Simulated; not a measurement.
# C2H8BClO: one molecule under many settings

Aim: run C2H8BClO under a spread of inputs, and see what each costs and gives.

Program: an electronic-structure code, Gaussian basis. Level of theory: the settings change from run to run. These are calculated values, not measurements.

## (1) The molecule

An earlier PBE0-D4 in a triple-zeta def2 set relaxation fixed the geometry.

13 atoms, charge 0, spin multiplicity 1.

Atoms are counted from 1 here; the program's logs count them from 0.

Bond lengths: C1–B2 1.584 Å, C1–H6 1.095 Å, C1–H7 1.094 Å, C1–H8 1.095 Å, B2–C3 1.584 Å, B2–O4 1.709 Å, B2–Cl5 1.874 Å, C3–H9 1.095 Å, C3–H10 1.095 Å, C3–H11 1.094 Å, O4–H12 0.968 Å, O4–H13 0.968 Å. Angles: B2–C1–H6 113.6°, B2–C1–H7 109.3°, B2–C1–H8 111.9°, H6–C1–H7 106.3°, H6–C1–H8 108.3°, H7–C1–H8 107.2°, C1–B2–C3 120.1°, C1–B2–O4 103.8°, C1–B2–Cl5 112.9°, C3–B2–O4 103.8°, C3–B2–Cl5 112.9°, O4–B2–Cl5 100.3°, B2–C3–H9 111.9°, B2–C3–H10 113.6°, B2–C3–H11 109.3°, H9–C3–H10 108.3°, H9–C3–H11 107.2°, H10–C3–H11 106.3° and more.

## (2) SVWN5/def2-SVPD

Set apart from the defaults: coordinates scaled by 0.92, high accuracy.

Contents of in.yaml:

```yaml
crystal:
  periodic: [false, false, false]
  atoms:
    - {symbol: C, position_ang: [-1.383393, -0.139397, -0.098809]}
    - {symbol: B, position_ang: [0.028091, 0.210324, -0.189908]}
    - {symbol: C, position_ang: [1.014926, -0.811769, -0.513013]}
    - {symbol: O, position_ang: [0.402427, 0.643270, 1.274555]}
    - {symbol: Cl, position_ang: [0.299089, 1.692763, -1.026791]}
    - {symbol: H, position_ang: [-1.966355, 0.616681, 0.223529]}
    - {symbol: H, position_ang: [-1.723610, -0.387691, -1.012424]}
    - {symbol: H, position_ang: [-1.535269, -0.933571, 0.501475]}
    - {symbol: H, position_ang: [0.922383, -1.622606, 0.077000]}
    - {symbol: H, position_ang: [1.966736, -0.485926, -0.455562]}
    - {symbol: H, position_ang: [0.878481, -1.117130, -1.461811]}
    - {symbol: H, position_ang: [1.232449, 0.962127, 1.231132]}
    - {symbol: H, position_ang: [-0.117096, 1.340816, 1.464336]}
basis:
  gaussian: {orbitals: def2-SVPD}
hamiltonian: {xc: {name: SVWN5}}
accuracy: high
output: {forces: true}
```

Command:

```sh
$ dft run in.yaml --threads 4 --pin off --events-out ev --progress --plain --max-ram 10444MiB
```

Standard output (excerpt; [...] marks lines left out):

```text
Functional definition: SVWN5
  name "SVWN5"
  cite "Dirac, Proc. Camb. Phil. Soc. 26, 376 (1930) doi:10.1017/S0305004100016108"
  cite "Slater, Phys. Rev. 81, 385 (1951) doi:10.1103/PhysRev.81.385"
  cite "Vosko, Wilk & Nusair, Can. J. Phys. 58, 1200 (1980) doi:10.1139/p80-159"
[...]
3443 factors; integrals over basis functions are off by at most 3.9e-9 eV
[...]
mean field -17359.30788648 eV, -637.9427982667 hartree, gradient 5.0e-8 eV, S^2 0.000000; 0 other end points of the search recorded, 0 dependent functions left out
[...]
reference -17359.30789137 eV, -637.9427984462 hartree; 25, 25 occupied and 149, 149 virtual orbitals, 3443 factors
Total energy: -17359.30789137 eV, -637.9427984462 hartree
Atom 0 at    -1.383393    -0.139397    -0.098809 Å, force     0.424022    -0.017386     0.111389 eV/Å
Atom 1 at     0.028091     0.210324    -0.189908 Å, force     0.429051     0.743695     1.280202 eV/Å
Atom 2 at     1.014926    -0.811769    -0.513013 Å, force    -0.315145     0.190077     0.239437 eV/Å
Atom 3 at     0.402427     0.643270     1.274555 Å, force    -1.588786    -6.010311     0.563420 eV/Å
Atom 4 at     0.299089     1.692763    -1.026791 Å, force     0.561866     3.301040    -2.106013 eV/Å
Atom 5 at    -1.966355     0.616681     0.223529 Å, force    -2.540506     3.310531     1.386494 eV/Å
Atom 6 at    -1.723610    -0.387691    -1.012424 Å, force    -1.538155    -1.093306    -3.978251 eV/Å
Atom 7 at    -1.535269    -0.933571     0.501475 Å, force    -0.658681    -3.477271     2.591301 eV/Å
Atom 8 at     0.922383    -1.622606     0.077000 Å, force    -0.421842    -3.543422     2.549998 eV/Å
Atom 9 at     1.966736    -0.485926    -0.455562 Å, force     4.149958     1.434714     0.231545 eV/Å
Atom 10 at     0.878481    -1.117130    -1.461811 Å, force    -0.554972    -1.368569    -4.148232 eV/Å
Atom 11 at     1.232449     0.962127     1.231132 Å, force     5.749927     1.939827    -0.176546 eV/Å
Atom 12 at    -0.117096     1.340816     1.464336 Å, force    -3.696737     4.590382     1.455256 eV/Å
Dipole moment:     0.132099     0.047816     0.686577 e Å
```

Wall time 6 s (4 threads of Arm Neoverse V2, shared host); peak memory 0.81 GiB.

Largest force 6.242 eV/Å, dipole 3.37 D.

## (3) B3LYP5/x2c-TZVPPall

Set apart from the defaults: multiplicity 3, coordinates scaled by 0.92, a grid of angular degree 11.

in.yaml: that of step 2 with these lines changed.

```diff
@@ -17,5 +17,4 @@
 basis:
-  gaussian: {orbitals: def2-SVPD}
-hamiltonian: {xc: {name: SVWN5}}
-accuracy: high
-output: {forces: true}
+  gaussian: {orbitals: x2c-TZVPPall, final_grid: {core_spheres: 5, valence_spheres: 4, degree: 11}}
+magnetization: {spin_polarized: true, initial_magnetization: 2}
+hamiltonian: {xc: {name: B3LYP5}}
```

Same command.

Standard output (excerpt; [...] marks lines left out):

```text
Functional definition: B3LYP5
  name "B3LYP5"
  cite "Stephens, Devlin, Chabalowski & Frisch, J. Phys. Chem. 98, 11623 (1994) doi:10.1021/j100096a001"
  cite "Becke, Phys. Rev. A 38, 3098 (1988) doi:10.1103/PhysRevA.38.3098"
  cite "Lee, Yang & Parr, Phys. Rev. B 37, 785 (1988) doi:10.1103/PhysRevB.37.785"
  cite "Vosko, Wilk & Nusair, Can. J. Phys. 58, 1200 (1980) doi:10.1139/p80-159"
[...]
1450 factors; their error is unknown
[...]
mean field -17482.72999316 eV, -642.4784770284 hartree, gradient 2.0e-5 eV, S^2 2.003477; 4 other end points of the search recorded, 0 dependent functions left out
reference -17482.73042828 eV, -642.4784930189 hartree; 26, 24 occupied and 252, 254 virtual orbitals, 1450 factors
Total energy: -17482.73042828 eV, -642.4784930189 hartree
Relativity: scalar
```

It took 8.5 s on 4 threads of Arm Neoverse V2, shared host; peak memory 1 GiB.

⟨S²⟩ 2.003.

## (4) B2GP-PLYP/cc-pVTZ

This run has coordinates scaled by 1.05.

Contents of in.yaml:

```yaml
crystal:
  periodic: [false, false, false]
  atoms:
    - {symbol: C, position_ang: [-1.578872, -0.159095, -0.112771]}
    - {symbol: B, position_ang: [0.032061, 0.240043, -0.216743]}
    - {symbol: C, position_ang: [1.158339, -0.926476, -0.585504]}
    - {symbol: O, position_ang: [0.459292, 0.734167, 1.454655]}
    - {symbol: Cl, position_ang: [0.341352, 1.931958, -1.171880]}
    - {symbol: H, position_ang: [-2.244209, 0.703821, 0.255114]}
    - {symbol: H, position_ang: [-1.967164, -0.442473, -1.155484]}
    - {symbol: H, position_ang: [-1.752209, -1.065489, 0.572336]}
    - {symbol: H, position_ang: [1.052720, -1.851887, 0.087881]}
    - {symbol: H, position_ang: [2.244644, -0.554589, -0.519935]}
    - {symbol: H, position_ang: [1.002614, -1.274985, -1.668371]}
    - {symbol: H, position_ang: [1.406599, 1.098080, 1.405096]}
    - {symbol: H, position_ang: [-0.133642, 1.530279, 1.671253]}
basis:
  gaussian: {orbitals: cc-pVTZ}
hamiltonian: {xc: {name: B2GP-PLYP}}
```

Launched as before.

Standard output (excerpt; [...] marks lines left out):

```text
Functional definition: B2GP-PLYP
  name "B2GP-PLYP"
  cite "Karton, Tarnopolsky, Lamère, Schatz & Martin, J. Phys. Chem. A 112, 12868 (2008) doi:10.1021/jp801805p"
  cite "Becke, Phys. Rev. A 38, 3098 (1988) doi:10.1103/PhysRevA.38.3098"
  cite "Lee, Yang & Parr, Phys. Rev. B 37, 785 (1988) doi:10.1103/PhysRevB.37.785"
[...]
1533 factors; integrals over basis functions are off by at most 7.5e-4 eV
[...]
mean field -17433.93623585 eV, -640.6853395209 hartree, gradient 5.1e-6 eV, S^2 0.000000; 0 other end points of the search recorded, 0 dependent functions left out
9 core orbitals not correlated: weight in the atoms' cores, before any rotation towards them, 1.000 or more for the frozen orbitals, at most 0.000 for the correlated occupied ones
reference -17433.93637240 eV, -640.6853445393 hartree; 16, 16 occupied and 241, 241 virtual orbitals, 1533 factors
second order -28.92683854 eV of doubles, -0.00000000 eV of singles
Total energy: -17444.35003428 eV, -641.0680395545 hartree
```

Wall time 4.5 s (4 threads of Arm Neoverse V2, shared host); peak memory 0.72 GiB.

## (5) B97M-V/def2-TZVPP

Set apart from the defaults: the search for lower states set to light.

Contents of in.yaml:

```yaml
crystal:
  periodic: [false, false, false]
  atoms:
    - {symbol: C, position_ang: [-1.503688, -0.151519, -0.107401]}
    - {symbol: B, position_ang: [0.030534, 0.228613, -0.206422]}
    - {symbol: C, position_ang: [1.103180, -0.882358, -0.557623]}
    - {symbol: O, position_ang: [0.437421, 0.699206, 1.385386]}
    - {symbol: Cl, position_ang: [0.325097, 1.839960, -1.116077]}
    - {symbol: H, position_ang: [-2.137342, 0.670306, 0.242966]}
    - {symbol: H, position_ang: [-1.873490, -0.421403, -1.100461]}
    - {symbol: H, position_ang: [-1.668770, -1.014752, 0.545082]}
    - {symbol: H, position_ang: [1.002591, -1.763702, 0.083696]}
    - {symbol: H, position_ang: [2.137756, -0.528180, -0.495177]}
    - {symbol: H, position_ang: [0.954870, -1.214271, -1.588925]}
    - {symbol: H, position_ang: [1.339618, 1.045791, 1.338187]}
    - {symbol: H, position_ang: [-0.127278, 1.457408, 1.591670]}
basis:
  gaussian: {orbitals: def2-TZVPP}
hamiltonian: {xc: {name: B97M-V}}
scf: {lower_state_search: light}
```

Launched as before.

Standard output (excerpt; [...] marks lines left out):

```text
Functional definition: B97M-V
  name "B97M-V"
  cite "Mardirossian & Head-Gordon, J. Chem. Phys. 142, 074111 (2015) doi:10.1063/1.4907719"
  cite "Becke, J. Chem. Phys. 107, 8554 (1997) doi:10.1063/1.475007"
  cite "Vydrov & Van Voorhis, J. Chem. Phys. 133, 244103 (2010) doi:10.1063/1.3521275"
  # Of w^i u^j: cxij and so on, Table III.
[...]
  gx(w, u) = cx00 + cx01*u + cx02*u^2 + (cx10 + cx11*u)*w
  gss(w, u) = css00 + css02*u^2 + css10*w + (css32*w^3 + css42*w^4)*u^2
  gos(w, u) = cos00 + cos01*u + cos03*u^3 + cos10*w + cos32*w^3*u^2
[...]
      + integral(e_c_pw_mod_opposite_spin*gos(b97_w_opposite, b97_u_opposite)) + vv10(b, c)
1446 factors; their error is unknown
[...]
mean field -17451.49512022 eV, -641.3306166199 hartree, gradient 4.5e-5 eV, S^2 0.000000; 0 other end points of the search recorded, 0 dependent functions left out
reference -17451.49518171 eV, -641.3306188796 hartree; 25, 25 occupied and 253, 253 virtual orbitals, 1446 factors
Total energy: -17451.49518171 eV, -641.3306188796 hartree
```

Wall time 8 s (4 threads of Arm Neoverse V2, shared host); peak memory 0.47 GiB.

## (6) r2SCAN/cc-pVTZ-DK

Options: charge -1, multiplicity 2.

in.yaml: that of step 5 with these lines changed.

```diff
@@ -17,4 +17,5 @@
 basis:
-  gaussian: {orbitals: def2-TZVPP}
-hamiltonian: {xc: {name: B97M-V}}
-scf: {lower_state_search: light}
+  gaussian: {orbitals: cc-pVTZ-DK}
+total_charge: -1
+magnetization: {spin_polarized: true, initial_magnetization: 1}
+hamiltonian: {xc: {name: r2SCAN}}
```

Same command.

Standard output:

```text
Functional definition: r2SCAN
  name "r2SCAN"
  cite "Furness, Kaplan, Ning, Perdew & Sun, J. Phys. Chem. Lett. 11, 8208 (2020) doi:10.1021/acs.jpclett.0c02405"
  cite "Furness, Kaplan, Ning, Perdew & Sun, J. Phys. Chem. Lett. 11, 9248 (2020) doi:10.1021/acs.jpclett.0c03077"
  parent r2scan
  parameter k0 = 0.174
  parameter k1 = 0.065
  parameter a1 = 4.9479
  exchange = r2scan_x(k0 = k0, k1 = k1, a1 = a1)
  correlation = r2scan_c
1468 factors; their error is unknown
mean field evaluation 1: about -17480.6462 eV, gradient 4.6e1 eV
mean field evaluation 2: about -17468.4637 eV, gradient 6.4e1 eV
mean field evaluation 4: about -17490.8392 eV, gradient 4.8e0 eV
mean field evaluation 8: about -17490.9542 eV, gradient 1.8e-1 eV
mean field evaluation 16: about -17490.9156 eV, gradient 4.0e-4 eV
mean field -17490.91562125 eV, -642.7792933126 hartree, gradient 7.2e-5 eV, S^2 0.752013; 1 other end points of the search recorded, 0 dependent functions left out
reference -17490.91563698 eV, -642.7792938906 hartree; 26, 25 occupied and 240, 241 virtual orbitals, 1468 factors
Total energy: -17490.91563698 eV, -642.7792938906 hartree
Relativity: scalar
```

It took 8.5 s on 4 threads of Arm Neoverse V2, shared host; peak memory 0.54 GiB.

⟨S²⟩ 0.752.

(Continued in part 2 of 2.)
